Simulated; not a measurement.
# Ge4W3: reference runs

Reference runs on Ge4W3: the cell as given.

All numbers are computed with an electronic-structure code; they aren't measurements. Logs are shortened: lines on timing, memory, paths and dates and some standing lists are left out, and cuts for length are marked.

### 1 The cell of the first run

The cell holds a slab with vacuum, 7 atoms: a = 3.320 Å, b = 3.320 Å, c = 23.192 Å, α = 90.00°, β = 90.00°, γ = 90.00°.

### 2 Single point, PBE (the (0 0 1) slab of Ge2W, cut from the database cell, not relaxed)

File input.yaml:

```yaml
crystal:
  lattice:
    - [3.32, 0.0, 0.0]
    - [0.0, 3.32, 0.0]
    - [0.0, 0.0, 23.192]
  atoms:
    - { symbol: W, position: [0.5, 0.5, 0.323387375] }
    - { symbol: Ge, position: [0.0, 0.0, 0.3822700241] }
    - { symbol: Ge, position: [0.5, 0.5, 0.4411173508] }
    - { symbol: W, position: [0.0, 0.0, 0.5] }
    - { symbol: Ge, position: [0.5, 0.5, 0.5588826492] }
    - { symbol: Ge, position: [0.0, 0.0, 0.6177299759] }
    - { symbol: W, position: [0.5, 0.5, 0.676612625] }
hamiltonian:
  xc: pbe
  pseudopotentials: { kind: paw }
kpoints:
  mp_grid: { grid: [8, 8, 1] }
scf:
  occupations: { method: fermi_dirac, width: 0.05 }
output:
  forces: true
  eigenvalues: true
  write_density: true
  write_potential: true
  elf: true
  volumetric_format: npy
efield:
  axis: 3
  dipole_correction: true
  ramp_width: 0.04
```

Potentials or basis: built-in PAW.

Run with:

```sh
$ dft run input.yaml --threads 4 --pin off --max-ram 11264MiB --backend cpu --events-out ev --progress --plain --runs-dir out
```

Standard output:

```text
Warning: RAYON_NUM_THREADS=4 ignored (pool sized by the plan → 4); use --threads N
Engine: dft, aarch64-unknown-linux-gnu
Pseudopotentials: kind: paw
Pseudopotential: W, paw, valence charge 14, recommended cutoff 420 eV (normal), W.paw
Pseudopotential: Ge, paw, valence charge 14, recommended cutoff 420 eV (normal), Ge.paw
Functional definition: PBE
  parameter kappa = 0.804
  parameter beta = 0.06672455060314922
  exchange = pbe_x(kappa = kappa, mu = beta*pi^2/3)
  correlation = pbe_c(beta = beta)
Crystal: 7 atoms, lattice volume = 255.632 Å³
Basis set: ecut = 420 eV, 5021 PW (Γ), exchange–correlation on 48×48×320 points (8 copies of the dense FFT grid, shifted against one another)
Bands: 59, of which v1, the nominal top of the filled ones, is band 49 counted from 1 (48 counted from 0)
Symmetry: 8 space group operations
k-points: 15 of 64
Non-local potential: W, projectors of the file, l = 0: 3, l = 1: 2, l = 2: 2, l = 3: 1
Non-local potential: Ge, projectors of the file, l = 0: 2, l = 1: 2, l = 2: 3, l = 3: 1
PAW form: soft (Blöchl's): semilocal exchange-correlation on the pseudo side does not see the compensation charge
PAW one-centre angular grid: W, 590 points (default); XC on 64 Gauss nodes
PAW one-centre angular grid: Ge, 590 points (default); XC on 64 Gauss nodes
Initial density: superposition of atomic densities (neutral atoms: chi_scale 0, normalization atom), corrected by the library's trained network
Initial wavefunctions: pseudopotential atomic-orbital guess
Functional: x = pbe(κ = 0.804, μ = 0.2195149727645171), c = pbe(β = 0.06672455060314922)
SCF iter   1: F=—  HF=-48327.924395 eV  |F-HF|=—  |Δ(HF+E_count)|=         —  Δρ=5.17e-3  dr2=1.63e-1  ethr=1.77e-3  p=-0.000 e·Å  D=-4.18e-14 V/Å  ΔV_dip=0.00 eV  dr2_dipole=5.05e-7  V_vac-E_F(+/−)=4.60/4.60 eV  ⟨swp⟩=8.0  Hψ=3564  notcnv=0  defer=1
[... 12 lines left out ...]
SCF converged after 8 iterations
Free energy (F): -48327.896951 eV
Harris-Foulkes:  -48327.896951 eV  (|F-HF|=2.24e-9)
Internal energy: -48327.832160 eV  (E = F + TS)
E sigma→0 (E₀):  -48327.864555 eV
Entropy (-TS):   -0.064791 eV (-9.256 meV/atom)
Fermi energy:    5.101038 eV
Dipole field:    D = -0.000000 V/Å  (p = -0.000001 e·Å, saw-weighted, corrected)
Work function:   Φ+ = 4.5027 eV   Φ− = 4.5027 eV
Levels:          The Fermi level and band energies are counted from a zero that moves with the ramp; work functions are not
--- Per-component energies (eV) ---
  E_band       = -1752.339488
  E_kinetic    = 1789.422212
  E_local      = -115300.832094  (includes V_loc(G=0)·N_el)
  E_nonlocal   = 1683.713081
  E_hartree    = 56337.605005
  E_xc         = -1097.962251
  E_vxc        = -968.514832  (∫ρ·V_xc dr)
  E_paw        = -33770.106040  (= ΣΔE_a)
  E_vpaw       = -1631.326489  (= ΣTr[D̂ρ^β])
  E_aug_tail   = 0.001178  (compensation charges beyond the density's cutoff)
  E_efield     = 0.000000  (sawtooth field / dipole correction)
  E_vefield    = 0.000000  (∫n·V_field dr)
  E_ewald      = 42030.326748
  E_smearing   = -0.064791  (= −TS)
  E_closure    = 0.000000  (closes the sum)
  Σ components = -48327.896951   (vs F -48327.896951, Δ=0.00e0)
--- Forces (eV/Å), atoms counted from 1 ---
  atom   1  W     -0.00000000     0.00000000     1.63025041
  atom   2  Ge    -0.00000000     0.00000000    -1.92129119
  atom   3  Ge    -0.00000000     0.00000000    -0.21209146
  atom   4  W     -0.00000000     0.00000000    -0.00000074
  atom   5  Ge    -0.00000000     0.00000000     0.21209171
  atom   6  Ge     0.00000000     0.00000000     1.92129191
  atom   7  W      0.00000000     0.00000000    -1.63024984
  max |Σ_I F_I| component: 7.96e-7 eV/Å
--- Band table (eV; the first three rows and the last of 15) ---
  k-point 0: bands = ["-69.0054", "-69.0054", "-68.8846", "-33.3360", "-33.3359", "-33.1301", "-33.1301", "-33.1270", "-33.0950", "-33.0950", "-33.0950", "-33.0950", "-19.5565", "-19.5362", "-19.5280", "-19.5235", "-19.5168", "-19.5100", "-19.5100", "-19.4765", "-19.4765", "-19.4535", "-19.2542", "-19.2539", "-19.2250", "-19.2245", "-19.1984", "-19.1984", "-19.1982", "-19.1982", "-19.1968", "-19.1913", "-8.4415", "-7.4157", "-4.5135", "-2.1389", "-0.2312", "2.2139", "2.9435", "2.9435", "3.0539", "3.0692", "3.1696", "3.5362", "3.7726", "3.7726", "4.1265", "4.6947", "5.1646", "5.1646", "5.8931", "6.5787", "6.5792", "6.6825", "6.6825", "7.1328", "7.2697", "9.1112", "9.1112"]
  k-point 1: bands = ["-69.0048", "-69.0048", "-68.8839", "-33.3340", "-33.3340", "-33.1516", "-33.1281", "-33.1246", "-33.1141", "-33.1140", "-33.0934", "-33.0934", "-19.5550", "-19.5303", "-19.5242", "-19.5230", "-19.5197", "-19.5138", "-19.5131", "-19.4789", "-19.4780", "-19.4516", "-19.2514", "-19.2511", "-19.2266", "-19.2260", "-19.2030", "-19.2023", "-19.1957", "-19.1953", "-19.1930", "-19.1879", "-8.2130", "-7.2196", "-4.2896", "-2.0153", "0.0109", "1.5510", "1.6655", "2.6382", "3.1056", "3.1865", "3.2419", "3.5491", "3.7395", "4.1593", "4.2984", "4.9002", "5.2048", "5.2347", "5.2476", "6.2384", "6.2396", "6.3744", "6.7982", "7.4076", "7.9633", "9.0559", "9.2658"]
  k-point 2: bands = ["-69.0034", "-69.0034", "-68.8823", "-33.3294", "-33.3294", "-33.2033", "-33.1599", "-33.1598", "-33.1235", "-33.1187", "-33.0896", "-33.0896", "-19.5527", "-19.5261", "-19.5259", "-19.5236", "-19.5224", "-19.5124", "-19.5116", "-19.4855", "-19.4813", "-19.4463", "-19.2453", "-19.2449", "-19.2295", "-19.2277", "-19.2083", "-19.2074", "-19.1905", "-19.1900", "-19.1890", "-19.1837", "-7.5413", "-6.6389", "-3.7236", "-1.9969", "-0.4026", "0.4091", "0.7010", "2.2741", "2.9843", "3.3263", "3.4680", "3.5419", "3.6266", "4.2056", "4.2823", "4.7057", "5.2029", "5.3525", "5.7405", "5.7591", "5.7641", "6.4732", "6.6682", "7.7292", "8.3320", "8.9293", "9.0897"]
  k-point 14: bands = ["-68.9972", "-68.9972", "-68.8756", "-33.3113", "-33.3113", "-33.2568", "-33.2568", "-33.2096", "-33.2096", "-33.2096", "-33.2096", "-33.0969", "-19.5357", "-19.5312", "-19.5253", "-19.5253", "-19.5184", "-19.4929", "-19.4929", "-19.4602", "-19.4566", "-19.4265", "-19.2740", "-19.2736", "-19.2058", "-19.2058", "-19.2055", "-19.2055", "-19.2054", "-19.2054", "-19.1782", "-19.1739", "-4.4352", "-2.8069", "-2.5143", "-1.6328", "-0.9435", "-0.9435", "-0.5354", "-0.5354", "1.3310", "1.4735", "2.7417", "2.7520", "2.7520", "3.4407", "3.4407", "4.9575", "6.3387", "6.3387", "6.4738", "6.4738", "6.8307", "7.0477", "7.6191", "7.9034", "7.9034", "8.6868", "8.7325"]
```

rho_z.tsv:

```text
# z_ang	rho[e/angstrom^3]
# format = dft-planar-average/11
# lattice	3.320000000	0.000000000	0.000000000
# lattice	0.000000000	3.320000000	0.000000000
# lattice	0.000000000	0.000000000	23.192000000
# sites	7
# site	74	1.660000000	1.660000000	7.500000001
# site	32	0.000000000	0.000000000	8.865606399
# site	32	1.660000000	1.660000000	10.230393600
# site	74	0.000000000	0.000000000	11.596000000
# site	32	1.660000000	1.660000000	12.961606400
# site	32	0.000000000	0.000000000	14.326393601
# site	74	1.660000000	1.660000000	15.691999999
0.000000	3.589638e-6
0.144950	-3.381613e-6
0.289900	3.491821e-6
0.434850	-3.138985e-6
0.579800	3.243699e-6
0.724750	-2.640615e-6
[... 152 lines left out ...]
22.902100	3.491793e-6
23.047050	-3.381559e-6
```

v_z.tsv:

```text
# z_ang	v_es[eV]	v_tot_of_output_density[eV]	v_field[eV]	v_es_of_output_density[eV]	v_field_of_output_density[eV]
# format = dft-planar-average/11
# xc	pbe
# density_cutoff_ev	1680
# datasets	W=:simpson_from_first_knot:soft	Ge=:simpson_from_first_knot:soft
# lattice	3.320000000	0.000000000	0.000000000
# lattice	0.000000000	3.320000000	0.000000000
# lattice	0.000000000	0.000000000	23.192000000
# sites	7
# site	74	1.660000000	1.660000000	7.500000001
# site	32	0.000000000	0.000000000	8.865606399
# site	32	1.660000000	1.660000000	10.230393600
# site	74	0.000000000	0.000000000	11.596000000
# site	32	1.660000000	1.660000000	12.961606400
# site	32	0.000000000	0.000000000	14.326393601
# site	74	1.660000000	1.660000000	15.691999999
0.000000	9.603885e0	9.534850e0	-1.175689e-21	9.603800e0	-4.643128e-21
0.144950	9.603845e0	9.472186e0	-4.136588e-7	9.603759e0	-1.633655e-6
0.289900	9.603885e0	9.481191e0	-8.273175e-7	9.603799e0	-3.267311e-6
0.434850	9.603843e0	9.477561e0	-1.240976e-6	9.603757e0	-4.900966e-6
0.579800	9.603882e0	9.462857e0	-1.309919e-6	9.603796e0	-5.173242e-6
0.724750	9.603840e0	9.453881e0	-1.292684e-6	9.603753e0	-5.105173e-6
[... 152 lines left out ...]
22.902100	9.603885e0	9.481079e0	8.273175e-7	9.603799e0	3.267311e-6
23.047050	9.603845e0	9.472430e0	4.136588e-7	9.603759e0	1.633655e-6
```

It took 9.1 s on 4 threads of Arm Neoverse V1, shared host; peak memory 0.72 GiB.

What came out:

```yaml
Free_energy: -48327.8970 eV
Largest_force: 1.921 eV/Å
Band_gap_on_the_k_mesh: none (metal or under the smearing width)
Work_function_of_the_upper_face: 4.50 eV
Work_function_of_the_lower_face: 4.50 eV
Dipole_across_the_slab: 0.000 e·Å
```

Forces on the atoms (eV/Å):
```
W    0.000  0.000  1.630
Ge   0.000  0.000 -1.921
Ge   0.000  0.000 -0.212
W    0.000  0.000  0.000
Ge   0.000  0.000  0.212
Ge   0.000  0.000  1.921
W    0.000  0.000 -1.630
```

The run has no spin-orbit coupling, so splittings on W are missing.
